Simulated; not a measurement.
# SrCo2As2: a scan of the volume

Aim, for SrCo2As2: follow energy and moments against volume.

Method: DFT PBE, scalar-relativistic, plane waves, PAW.

1 further run of the same task is left out (set aside as unsound or not needed).

### 1 The system as given

The structure is tetragonal, space group I4/mmm (No. 139). The conventional cell has a = 3.982 Å, b = 3.982 Å, c = 11.449 Å, α = 90.00°, β = 90.00°, γ = 90.00°. Sr (site symmetry 4/mmm) has 8 As at 3.29 Å and 8 Co at 3.49 Å as nearest neighbours. Around Co (site symmetry -4m2) lie 4 As at 2.30 Å. Around As (site symmetry 4mm) lie 4 Co at 2.30 Å and 4 Sr at 3.29 Å.

Structure file:

```
CELL_PARAMETERS angstrom
-1.99076 1.99076 5.72436
1.99076 -1.99076 5.72436
1.99076 1.99076 -5.72436
ATOMIC_POSITIONS crystal
Sr 0.00000 0.00000 0.00000
Co 0.75000 0.25000 0.50000
Co 0.25000 0.75000 0.50000
As 0.35135 0.35135 0.00000
As 0.64865 0.64865 0.00000
```

Source of the structure: the Materials Project (structure only). It is taken as it stands there.

### 2 The base input

input.yaml reads:

```yaml
crystal:
  lattice:
    - [-1.9907572976, 1.9907572976, 5.7243631815]
    - [1.9907572976, -1.9907572976, 5.7243631815]
    - [1.9907572976, 1.9907572976, -5.7243631815]
  atoms:
    - { symbol: Sr, position: [0.0, 0.0, 0.0] }
    - { symbol: Co, position: [0.75, 0.25, 0.5], spin: 0.58 }
    - { symbol: Co, position: [0.25, 0.75, 0.5], spin: 0.58 }
    - { symbol: As, position: [0.35135471, 0.35135471, 0.0] }
    - { symbol: As, position: [0.64864529, 0.64864529, 0.0] }
basis:
  ecutwfc: 420
kpoints:
  mp_grid: { grid: [12, 12, 12] }
hamiltonian:
  xc: pbe
scf:
  occupations: { method: gaussian, width: 0.1 }
output:
  forces: true
  stress: true
  eigenvalues: true
  populations: true
  write_density: true
  write_potential: true
  elf: true
  volumetric_format: npy
magnetization:
  spin_polarized: true
```

It was run beforehand and gave: -4702.3598 eV/atom at zero smearing, pressure 2.15 GPa, largest force 0.550 eV/Å, no gap on the mesh, site moments Co +0.55 (×2) μB, in 15 SCF cycles and 2.3 min.

### 3 V/V0 = 0.8, start: ferromagnetic

input.yaml reads:

```yaml
crystal:
  lattice:
    - [-1.8480553686, 1.8480553686, 5.3140280446]
    - [1.8480553686, -1.8480553686, 5.3140280446]
    - [1.8480553686, 1.8480553686, -5.3140280446]
  atoms:
    - { symbol: Sr, position: [0.0, 0.0, 0.0] }
    - { symbol: Co, position: [0.75, 0.25, 0.5], spin: 3.0 }
    - { symbol: Co, position: [0.25, 0.75, 0.5], spin: 3.0 }
    - { symbol: As, position: [0.35135471, 0.35135471, 0.0] }
    - { symbol: As, position: [0.64864529, 0.64864529, 0.0] }
basis:
  ecutwfc: 420
kpoints:
  mp_grid: { grid: [12, 12, 12] }
hamiltonian:
  xc: pbe
scf:
  occupations: { method: gaussian, width: 0.1 }
  lower_state_search: "off"
output:
  forces: true
  stress: true
  eigenvalues: true
  populations: true
magnetization:
  spin_polarized: true
```

The run is started by

```sh
dft run input.yaml --threads 1 --pin off --max-ram 2560MiB --backend cpu --events-out ev --progress --plain --runs-dir out
```

What it wrote, shortened:

```text
Warning: RAYON_NUM_THREADS=1 ignored (pool sized by the plan → 1); use --threads N
[...]
Pseudopotentials: kind: paw
Pseudopotential: Sr, paw, valence charge 10, recommended cutoff 420 eV (normal), Sr.paw
Pseudopotential: Co, paw, valence charge 17, recommended cutoff 420 eV (normal), Co.paw
Pseudopotential: As, paw, valence charge 15, recommended cutoff 420 eV (normal), As.paw
Functional definition: PBE
[...]
Crystal: 5 atoms, lattice volume = 72.596 Å³
Basis set: ecut = 420 eV, 1421 PW (Γ), FFT grids on a1+a3, a2+a3, a3, exchange–correlation on 50×50×80 points (8 copies of the dense FFT grid, shifted against one another)
Bands: 48, of which v1, the nominal top of the filled ones, is band 37 counted from 1 (36 counted from 0)
[...]
  atom   1  Sr    -0.00000000     0.00000000     0.00000000
  atom   2  Co     0.00000000    -0.00000000     0.00000000
  atom   3  Co     0.00000000     0.00000000     0.00000000
  atom   4  As     0.00000000     0.00000000     3.87121699
  atom   5  As     0.00000000    -0.00000000    -3.87121699
[...]
--- Stress (GPa, compression-positive) ---
       43.931787      -0.000000       0.000000
       -0.000000      43.931787      -0.000000
        0.000000       0.000000      36.180480
  P = ⅓ Tr σ = 41.3480 GPa (413.480 kbar)
--- Band table (eV; the first three rows and the last of 326) ---
[...]
--- Löwdin populations: 5 sites ---
  site symbol       q [e]    m [muB]
     0     Sr      8.3744     0.0009
     1     Co     16.7202     0.4024
     2     Co     16.7202     0.4024
     3     As     15.6020     0.0414
     4     As     15.6020     0.0414
  spilling = 0.013260 (of n_electrons = 74.000000)
```

Run time: 83 s. Hardware: 1 thread of Arm Neoverse V2, shared host; peak memory 0.9 GiB.

Read-out: -4701.9485 eV/atom at zero smearing, pressure 41.35 GPa, largest force 3.871 eV/Å and no gap on the mesh. Site moments in spheres: Co +0.41 (×2) μB; cell moment 0.88 μB.

### 4 V/V0 = 0.86, start: ferromagnetic

input.yaml, as its differences from that of step 3:

```diff
@@ -2,5 +2,5 @@
   lattice:
-    - [-1.8480553686, 1.8480553686, 5.3140280446]
-    - [1.8480553686, -1.8480553686, 5.3140280446]
-    - [1.8480553686, 1.8480553686, -5.3140280446]
+    - [-1.8931475634, 1.8931475634, 5.4436893046]
+    - [1.8931475634, -1.8931475634, 5.4436893046]
+    - [1.8931475634, 1.8931475634, -5.4436893046]
   atoms:
```

The run is started by

```sh
dft run input.yaml --threads 1 --pin off --max-ram 2560MiB --backend cpu --events-out ev --progress --plain --runs-dir out
```

What it wrote:

```text
[... 47 lines left out ...]
SCF 1 converged in 13 iterations: F = -23510.856288 eV  dr2 = 2.29e-8
SCF converged after 13 iterations
Magnetization: 0.9595 μB (37.4797 up, 36.5203 down)
Absolute magnetization: 1.0338 μB (∫|ρ↑−ρ↓|, with the PAW one-centre terms)
Spin contamination: 0.0217 ħ² per cell (⟨S²⟩ above its minimum at these occupations)
Per-site moments (μB) at R_I (Å): [(0.011611002323909983, 1.290478844568169), (0.45573672839036744, 0.9039014414896089), (0.45573672839036744, 0.9039014414896089), (0.004003352129976775, 0.903901441489609), (0.0040033521299769215, 0.9039014414896089)]
Free energy (F): -23510.856288 eV
Harris-Foulkes:  -23510.856288 eV  (|F-HF|=1.00e-8)
Internal energy: -23510.842865 eV  (E = F + TS)
E sigma→0 (E₀):  -23510.849577 eV
Entropy (-TS):   -0.013423 eV (-2.685 meV/atom)
Fermi energy:    15.614164 eV
--- Per-component energies (eV) ---
  E_band       = -943.475512
  E_kinetic    = 1385.299452
  E_local      = -12463.737788  (includes V_loc(G=0)·N_el)
  E_nonlocal   = -218.427714
  E_hartree    = 5835.312131
  E_xc         = -658.942250
  E_vxc        = -743.589463  (∫ρ·V_xc dr)
  E_paw        = -9406.482459  (= ΣΔE_a)
  E_vpaw       = -573.638534  (= ΣTr[D̂ρ^β])
  E_aug_tail   = 0.000165  (compensation charges beyond the density's cutoff)
  E_ewald      = -7983.864401
  E_smearing   = -0.013423  (= −TS)
  E_closure    = 0.000000  (closes the sum)
  Σ components = -23510.856288   (vs F -23510.856288, Δ=0.00e0)
--- Forces (eV/Å), atoms counted from 1 ---
  atom   1  Sr    -0.00000000     0.00000000    -0.00000000
  atom   2  Co     0.00000000     0.00000000     0.00000000
  atom   3  Co     0.00000000    -0.00000000     0.00000000
  atom   4  As    -0.00000000     0.00000000     2.55249804
  atom   5  As    -0.00000000     0.00000000    -2.55249804
  max |Σ_I F_I| component: 4.44e-16 eV/Å
--- Stress (GPa, compression-positive) ---
       26.104558       0.000000      -0.000000
        0.000000      26.104558       0.000000
       -0.000000      -0.000000      21.937905
  P = ⅓ Tr σ = 24.7157 GPa (247.157 kbar)
--- Band table (eV; the first three rows and the last of 326) ---
  k-point 0 ↑: bands = ["-79.7297", "-79.7138", "-43.2180", "-43.2180", "-43.1379", "-43.1379", "-42.8373", "-42.8193", "-20.2377", "-20.2377", "-20.2368", "-20.2368", "-20.2298", "-20.2234", "-20.2207", "-20.2163", "-20.1974", "-20.1919", "-19.4835", "-1.7072", "-1.5042", "-1.5042", "1.7218", "4.3577", "9.1539", "11.1121", "11.2439", "11.2439", "11.7341", "11.9697", "11.9697", "13.8011", "14.0333", "14.2838", "14.5123", "14.5123", "14.7512", "16.0893", "18.0209", "18.0209", "19.3281", "19.7927", "20.0933", "20.6218", "21.0144", "21.1999", "21.7802", "21.7802"]
  k-point 1 ↑: bands = ["-79.7291", "-79.7143", "-43.2187", "-43.2121", "-43.1440", "-43.1374", "-42.8366", "-42.8199", "-20.2381", "-20.2378", "-20.2376", "-20.2370", "-20.2297", "-20.2233", "-20.2202", "-20.2161", "-20.1972", "-20.1921", "-19.4793", "-1.6917", "-1.5562", "-1.5291", "1.8702", "4.3279", "9.2979", "11.0145", "11.1725", "11.2788", "11.6522", "11.8402", "12.0119", "13.7747", "14.0507", "14.2001", "14.2611", "14.4109", "14.9777", "15.9621", "17.3090", "18.3693", "19.4273", "19.7684", "20.6226", "20.7192", "21.2228", "21.4530", "21.7193", "22.2679"]
  k-point 2 ↑: bands = ["-79.7276", "-79.7157", "-43.2207", "-43.1961", "-43.1607", "-43.1360", "-42.8348", "-42.8214", "-20.2402", "-20.2392", "-20.2375", "-20.2374", "-20.2296", "-20.2230", "-20.2189", "-20.2158", "-20.1971", "-20.1927", "-19.4680", "-1.6719", "-1.6516", "-1.5967", "2.2617", "4.2630", "9.5945", "10.6176", "10.9119", "11.3577", "11.3782", "12.0253", "12.0676", "13.6672", "14.0016", "14.0335", "14.0386", "14.1615", "15.1507", "15.7185", "16.4643", "18.8926", "19.1755", "19.9158", "20.4895", "21.3940", "21.5525", "21.5914", "22.0438", "22.8003"]
  k-point 162 ↓: bands = ["-79.1768", "-79.1606", "-42.6153", "-42.6153", "-42.5336", "-42.5336", "-42.4289", "-42.4105", "-20.2389", "-20.2389", "-20.2336", "-20.2336", "-20.2314", "-20.2222", "-20.2179", "-20.2130", "-20.1956", "-20.1906", "-19.4757", "-1.8242", "-1.4924", "-1.4924", "2.4695", "3.5114", "9.7250", "11.3059", "11.3059", "11.3975", "12.1042", "12.1042", "12.4532", "13.7793", "14.5487", "14.9911", "14.9911", "15.2029", "15.7138", "16.1482", "17.0439", "18.3980", "18.3980", "19.1208", "20.9574", "20.9841", "21.7132", "21.7132", "21.9731", "22.5472"]
--- Löwdin populations: 5 sites ---
  site symbol       q [e]    m [muB]
     0     Sr      8.3899     0.0014
     1     Co     16.6928     0.4489
     2     Co     16.6928     0.4489
     3     As     15.6423     0.0382
     4     As     15.6423     0.0382
  spilling = 0.012703 (of n_electrons = 74.000000)
```

It took 86 s on 1 thread of Arm Neoverse V2, shared host; peak memory 0.95 GiB.

This run gives -4702.1699 eV/atom at zero smearing, pressure 24.72 GPa, largest force 2.552 eV/Å and no gap on the mesh. Site moments in spheres: Co +0.46 (×2) μB; cell moment 0.96 μB.

(Continued in part 2 of 4.)
